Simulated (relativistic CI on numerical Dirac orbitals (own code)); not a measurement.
# Co IX (Co⁸⁺): levels and lines

Aim: the low levels of Co⁸⁺, their labels and the strongest lines; runs with one setting changed show what the result hangs on.

The numbers are computed with relativistic CI on numerical Dirac orbitals (own code) version 4 (Dirac-Coulomb-Breit CI, KLI orbitals optimised for each configuration, model QED (radiative potential, 1s self-energy scaled to tabulated hydrogen-like ionisation energies)), except any that are marked as measured or tabulated.

**Experimental background.**

NIST reports: ionisation energy of Co⁸⁺ 186.14 ± 0.25 eV.

The results are compared with them further down.

## 1. The system

```
ion                       : Co⁸⁺ (Co IX)
nuclear charge            : 27
electrons                 : 19
isotope                   : A = 59
first configuration typed : [Ar] 3d
```

Outer shells as boxes (Hund's rule):

first configuration typed
```
[Ar] core
3d [↑ ][  ][  ][  ][  ]
```

## 2. The main run

Settings, as recorded:

```ini
atom Co  Z=27  charge=8  electrons=19
nucleus A=59  rms_radius_fm=3.7875
hamiltonian dirac-coulomb  breit=on  qed=on  c_scale=1
orbitals kli  potential=per-configuration
slater_scale 1
correlation none
mixing on
configurations
  [Ar] 3d
  [Ne] 3s2 3p5 3d2
  [Ne] 3s 3p6 3d2
  [Ar] 4s
  [Ar] 4p
  [Ar] 4d
  [Ar] 4f
  [Ar] 5s
  [Ar] 5p
  [Ne] 3s2 3p5 3d 4s
  [Ar] 5d
  [Ne] 3s2 3p5 3d 4p
  [Ar] 5f
  [Ar] 5g
  [Ar] 6s
  [Ar] 6p
  [Ar] 6d
  [Ar] 7s
  [Ne] 3s2 3p5 3d 4d
  [Ar] 7p
  [Ne] 3s 3p6 3d 4s
  [Ne] 3s 3p6 4s2
  [Ne] 3s2 3p5 3d 4f
  [Ne] 3s 3p6 3d 4p
  [Ne] 3p6 3d3
  [Ne] 3p5 3d4
end
```

On the command line:

```
python run_levels.py task.json out
```

task.json lists these runs, among others, and the program works through them in turn.

From the run's result record (rounded, not every field):

```text
{
  "status": "converged",
  "levels [i, E_cm, J2, conf, term, w_term, jj, w_jj, g, tau_s]": [
    [0, 0, 3, "3s2 3p6 3d", "2D", 0.9966, "3d3/2", 0.9966, 0.7988, "-"],
    [1, 2376.0632, 5, "3s2 3p6 3d", "2D", 0.9966, "3d5/2", 0.9966, 1.2, 6.914],
    [2, 419133.42, 1, "3s2 3p5 3d2", "4D*", 0.9964, "3p3/2^3 3d3/2^2", 0.5495, 0.0006331, 5.048e-07],
    [3, 420265.12, 3, "3s2 3p5 3d2", "4D*", 0.9869, "3p3/2^3 3d3/2 3d5/2", 0.4022, 1.196, 1.794e-07],
    [4, 422158.64, 5, "3s2 3p5 3d2", "4D*", 0.9752, "3p3/2^3 3d3/2 3d5/2", 0.6141, 1.367, 1.307e-07],
    [5, 424915.78, 7, "3s2 3p5 3d2", "4D*", 0.9746, "3p3/2^3 3d5/2^2", 0.3704, 1.423, 1.685e-07],
    [6, 443849.3, 11, "3s2 3p5 3d2", "4G*", 0.9987, "3p3/2^3 3d5/2^2", 0.7799, 1.272, "-"],
    [7, 445761.27, 9, "3s2 3p5 3d2", "4G*", 0.9234, "3p3/2^3 3d3/2 3d5/2", 0.8522, 1.181, "-"],
    [8, 448237.95, 7, "3s2 3p5 3d2", "4G*", 0.8687, "3p3/2^3 3d3/2^2", 0.4166, 1.01, 4.933e-07],
    [9, 449478.51, 5, "3s2 3p5 3d2", "4P*", 0.9677, "3p3/2^3 3d3/2 3d5/2", 0.5139, 1.582, 1.383e-07],
    [10, 450945.19, 5, "3s2 3p5 3d2", "4G*", 0.7926, "3p3/2^3 3d3/2^2", 0.3743, 0.6613, 1.431e-07],
    [11, 453270.7, 3, "3s2 3p5 3d2", "4P*", 0.9711, "3p3/2^3 3d3/2 3d5/2", 0.3374, 1.725, 1.087e-07],
    [12, 456164.56, 1, "3s2 3p5 3d2", "4P*", 0.9792, "3p3/2^3 3d3/2 3d5/2", 0.4489, 2.64, 3.65e-07],
    [13, 461120.75, 3, "3s2 3p5 3d2", "4F*", 0.7149, "3p3/2^3 3d3/2^2", 0.5347, 0.5273, 3.041e-09],
    [14, 462876.43, 5, "3s2 3p5 3d2", "4F*", 0.4427, "3p3/2^3 3d3/2^2", 0.287, 1.053, 3.449e-09],
    [15, 463382.03, 9, "3s2 3p5 3d2", "4F*", 0.9032, "3p3/2^3 3d5/2^2", 0.6461, 1.315, 0.02434],
    [16, 464708.68, 7, "3s2 3p5 3d2", "4F*", 0.8108, "3p3/2^3 3d3/2 3d5/2", 0.5765, 1.198, 7.336e-08],
    [17, 468589.65, 5, "3s2 3p5 3d2", "2F*", 0.3515, "3p3/2^3 3d3/2 3d5/2", 0.4032, 1.024, 1.218e-09],
    [18, 468937.04, 5, "3s2 3p5 3d2", "2F*", 0.5857, "3p3/2^3 3d5/2^2", 0.3344, 0.9287, 1.868e-09],
    [19, 470510.75, 3, "3s2 3p5 3d2", "2D*", 0.5369, "3p3/2^3 3d3/2 3d5/2", 0.3561, 0.8041, 4.452e-09],
    [20, 473073.96, 7, "3s2 3p5 3d2", "2F*", 0.8881, "3p3/2^3 3d3/2 3d5/2", 0.4992, 1.145, 9.198e-10],
    [21, 478967.07, 1, "3s2 3p5 3d2", "2P*", 0.9837, "3p3/2^3 3d5/2^2", 0.6375, 0.6776, 1.303e-09],
    [22, 484934.09, 11, "3s2 3p5 3d2", "2H*", 0.9988, "3p3/2^3 3d3/2 3d5/2", 0.78, 1.09, 0.5646],
    [23, 486421.43, 3, "3s2 3p5 3d2", "2P*", 0.7625, "3p1/2 3p3/2^4 3d5/2^2", 0.5063, 1.216, 1.714e-09],
    [24, 487110.82, 7, "3s2 3p5 3d2", "2F*", 0.7316, "3p3/2^3 3d3/2^2", 0.4964, 1.083, 3.58e-10],
    [25, 490852.95, 7, "3s2 3p5 3d2", "2G*", 0.6758, "3p3/2^3 3d3/2 3d5/2", 0.4054, 0.97, 1.814e-09],
    [26, 494564.42, 9, "3s2 3p5 3d2", "2G*", 0.5712, "3p1/2 3p3/2^4 3d5/2^2", 0.4611, 1.035, 0.0097],
    [27, 497678.49, 9, "3s2 3p5 3d2", "2H*", 0.5662, "3p1/2 3p3/2^4 3d3/2 3d5/2", 0.7086, 0.9997, 0.008507],
    [28, 502044.39, 7, "3s2 3p5 3d2", "4D*", 0.9622, "3p3/2^3 3d5/2^2", 0.4826, 1.419, 1.795e-07],
    [29, 502297.71, 5, "3s2 3p5 3d2", "2F*", 0.8778, "3p1/2 3p3/2^4 3d3/2 3d5/2", 0.3085, 0.9136, 2.418e-10],
    [30, 503671.98, 5, "3s2 3p5 3d2", "4D*", 0.8446, "3p3/2^3 3d3/2 3d5/2", 0.6376, 1.317, 3.895e-09],
    [31, 506145.42, 3, "3s2 3p5 3d2", "4D*", 0.9252, "3p1/2 3p3/2^4 3d3/2 3d5/2", 0.3312, 1.175, 4.347e-09],
    [32, 508850.37, 1, "3s2 3p5 3d2", "4D*", 0.9898, "3p1/2 3p3/2^4 3d3/2^2", 0.2716, 0.006939, 3.785e-09],
    [33, 526047.21, 3, "3s2 3p5 3d2", "2D*", 0.9309, "3p3/2^3 3d3/2 3d5/2", 0.3453, 0.8296, 4.863e-09],
    [34, 531136.31, 5, "3s2 3p5 3d2", "2D*", 0.9343, "3p1/2 3p3/2^4 3d5/2^2", 0.4146, 1.207, 7.851e-09],
    [35, 533324.23, 1, "3s2 3p5 3d2", "2S*", 0.9874, "3p3/2^3 3d3/2 3d5/2", 0.3495, 2.005, 1.018e-08],
    [36, 533349.48, 3, "3s2 3p5 3d2", "4S*", 0.982, "3p3/2^3 3d3/2 3d5/2", 0.3794, 1.991, 2.636e-09],
    [37, 533552.46, 1, "3s2 3p6 4s", "2S", 0.9899, "4s", 0.9899, 2.002, 4.698e-07],
    [38, 536768.7, 9, "3s2 3p5 3d2", "2G*", 0.9591, "3p3/2^3 3d3/2 3d5/2", 0.4874, 1.103, 0.004318],
    [39, 537464.04, 7, "3s2 3p5 3d2", "2G*", 0.982, "3p3/2^3 3d3/2 3d5/2", 0.3804, 0.8925, 1.399e-09],
    [40, 561884.7, 3, "3s2 3p5 3d2", "2P*", 0.9933, "3p3/2^3 3d5/2^2", 0.5413, 1.332, 5.019e-09],
    [41, 574854.83, 1, "3s2 3p5 3d2", "2P*", 0.9923, "3p1/2 3p3/2^4 3d5/2^2", 0.6134, 0.666, 3.677e-09],
    [42, 602104.29, 5, "3s2 3p5 3d2", "2F*", 0.9825, "3p3/2^3 3d3/2 3d5/2", 0.6828, 0.8564, 5.814e-12],
    [43, 609681.74, 7, "3s2 3p5 3d2", "2F*", 0.9765, "3p1/2 3p3/2^4 3d3/2 3d5/2", 0.5413, 1.141, 5.698e-12],
    [44, 629904.24, 1, "3s2 3p6 4p", "2P*", 0.8509, "4p1/2", 0.8509, 0.6654, 6.984e-12],
    "... 351 more rows left out ..."
  ],
  "lines, the strongest and those to the lowest levels [upper, lower, type, S_au, A_per_s, branching]": [
    [37, 0, "E2", 0.289, 6.998e+05, 0.3288],
    [37, 1, "E2", 0.4396, 1.041e+06, 0.4891],
    [43, 1, "E1", 3.094, 1.755e+11, 1],
    [48, 1, "E1", 4.35, 4.524e+11, 0.9433],
    [49, 0, "E1", 2.796, 4.42e+11, 0.9118],
    [65, 0, "E1", 0.9643, 2.576e+11, 0.9159],
    [66, 1, "E1", 1.392, 2.77e+11, 0.9827],
    [130, 1, "E1", 0.5033, 1.83e+11, 0.9521],
    [164, 37, "E1", 2.041, 3.083e+11, 0.9616],
    [250, 45, "E1", 2.963, 3.042e+11, 0.8093],
    [274, 5, "E1", 1.194, 1.983e+11, 0.9094],
    [292, 6, "E1", 0.9318, 1.28e+11, 0.5832],
    [293, 6, "E1", 2.467, 2.91e+11, 0.9738],
    [299, 7, "E1", 1.693, 2.337e+11, 0.8961],
    [303, 8, "E1", 1.284, 2.128e+11, 0.7915],
    [313, 22, "E1", 2.088, 2.224e+11, 0.9124],
    [324, 15, "E1", 1.502, 2.129e+11, 0.8978],
    [325, 16, "E1", 0.9227, 1.568e+11, 0.6667],
    [330, 22, "E1", 0.8653, 9.902e+10, 0.7273],
    [351, 26, "E1", 1.906, 2.544e+11, 0.9316],
    [359, 27, "E1", 1.611, 2.163e+11, 0.8625],
    [376, 38, "E1", 2.995, 3.719e+11, 0.9351],
    [377, 39, "E1", 2.37, 3.532e+11, 0.9026],
    [380, 50, "E1", 3.338, 3.228e+11, 0.9372],
    [381, 51, "E1", 4.437, 3.223e+11, 0.9487],
    [382, 50, "E1", 2.311, 3.383e+11, 0.8616],
    [383, 51, "E1", 3.8, 3.698e+11, 0.9486],
    [385, 51, "E1", 2.091, 3.188e+11, 0.8663]
  ],
  "n_levels_all": 615,
  "total_energy [Ha]": -1370.3681005,
  "configurations [conf, odd, states, E_av_cm, breit_Ha, qed_Ha, corr_Ha]": [
    ["3s2 3p6 3d", 0, 10, 5913.4, 0.5333, 0.3571, "-"],
    ["3s2 3p5 3d2", 1, 270, 500086, 0.5296, 0.3571, "-"],
    ["3s 3p6 3d2", 0, 90, 872935, 0.5302, 0.3543, "-"],
    ["3s2 3p6 4s", 0, 2, 541282, 0.5345, 0.3581, "-"],
    ["3s2 3p6 4p", 1, 6, 645143, 0.5346, 0.3574, "-"],
    ["3s2 3p6 4d", 0, 10, 803105, 0.5336, 0.3573, "-"],
    ["3s2 3p6 4f", 1, 14, 922959, 0.5335, 0.3574, "-"],
    ["3s2 3p6 5s", 0, 2, 960422, 0.534, 0.3577, "-"],
    ["3s2 3p6 5p", 1, 6, 1.0059e+06, 0.5341, 0.3574, "-"],
    ["3s2 3p5 3d 4s", 1, 120, 1.02453e+06, 0.5306, 0.358, "-"],
    ["3s2 3p6 5d", 0, 10, 1.07562e+06, 0.5336, 0.3574, "-"],
    ["3s2 3p5 3d 4p", 0, 360, 1.12876e+06, 0.5307, 0.3573, "-"],
    ["3s2 3p6 5f", 1, 14, 1.12906e+06, 0.5336, 0.3574, "-"],
    ["3s2 3p6 5g", 0, 18, 1.14041e+06, 0.5336, 0.3574, "-"],
    "... 12 more rows left out ..."
  ],
  "radial 3s2 3p6 3d [Ha, bohr]": {"<r^-3>(3d)": 10.382, "<r^1>(3d)": 0.7226, "<r^2>(3d)": 0.61968, "<r^4>(3d)": 0.69912, "zeta(3d)": 0.0043451},
  "radial 3s2 3p5 3d2 [Ha, bohr]": {"<r^-3>(3p)": 83.741, "<r^1>(3p)": 0.73103, "<r^2>(3p)": 0.61836, "<r^4>(3p)": 0.60857, "zeta(3p)": 0.054173, "<r^-3>(3d)": 10.328, "<r^1>(3d)": 0.72405, "<r^2>(3d)": 0.62217, "<r^4>(3d)": 0.70477, "F2(3d,3d)": 0.62211, "F4(3d,3d)": 0.3964, "F2(3p,3d)": 0.60679, "G1(3p,3d)": 0.72193, "G3(3p,3d)": 0.45684, "zeta(3d)": 0.0042037},
  "ionisation_energy [eV]": 184.978
}
```

Run time: 1.5 s. Hardware: 1 thread of Arm Neoverse V1, shared host.

The lowest levels, by name:

```
          level  energy (cm⁻¹)  LS purity (%)  jj purity (%)  radiative lifetime (s)
       3d 2D3/2            0.0            100            100                       -
       3d 2D5/2         2376.1            100            100                     6.9
 3p5 3d2 4D°1/2         419133            100             55                   5e-07
 3p5 3d2 4D°3/2         420265             99             40                 1.8e-07
 3p5 3d2 4D°5/2         422159             98             61                 1.3e-07
 3p5 3d2 4D°7/2         424916             97             37                 1.7e-07
3p5 3d2 4G°11/2         443849            100             78                       -
 3p5 3d2 4G°9/2         445761             92             85                       -
 3p5 3d2 4G°7/2         448238             87             42                 4.9e-07
 3p5 3d2 4P°5/2         449479             97             51                 1.4e-07
 3p5 3d2 4G°5/2         450945             79             37                 1.4e-07
 3p5 3d2 4P°3/2         453271             97             34                 1.1e-07
 3p5 3d2 4P°1/2         456165             98             45                 3.7e-07
 3p5 3d2 4F°3/2         461121             71             53                   3e-09
```

Where the configurations lie:

```
configuration  levels among the lowest 60  parity  lowest (cm⁻¹)  highest (cm⁻¹)
           3d                           2    even            0.0          2376.1
      3p5 3d2                          45     odd         419133          678353
           4s                           1    even         533552          533552
           4p                           2     odd         629904          634018
           4d                           2    even         795852          796523
   3s 3p6 3d2                           8    even         826226          876264
```

Strongest E1 lines among the lowest 396 of 615 levels, by gA:

```
                     upper                lower  wavelength (nm)   A (1/s)
      3p5 3d 4f 2H11/2 (v)  3p5 3d2 2G°9/2 (ii)            11.08  3.72e+11
          3p5 3d 4f 4H13/2      3p5 3d2 4G°11/2            10.71  2.91e+11
       3p5 3d 4f 2H9/2 (v)  3p5 3d2 2G°7/2 (ii)            11.08  3.53e+11
          3p5 3d 4f 2I13/2      3p5 3d2 2H°11/2            11.08  2.22e+11
    3p5 3d 4f 2H11/2 (iii)       3p5 3d2 2G°9/2            10.82  2.54e+11
          3p5 3d 4f 4H11/2       3p5 3d2 4G°9/2            10.69  2.34e+11
       3p5 3d2 2D°5/2 (ii)             3d 2D5/2            14.81  4.52e+11
3p5 3d 4f 2H11/2 + 2I (iv)       3p5 3d2 2H°9/2            10.79  2.16e+11
    3p5 3d 4d 2F°7/2 (vii)             4d 2D5/2            15.16  3.22e+11
    3p5 3d 4f 4G11/2 (iii)       3p5 3d2 4F°9/2            10.60  2.13e+11
```

[end of part 1 of 2]
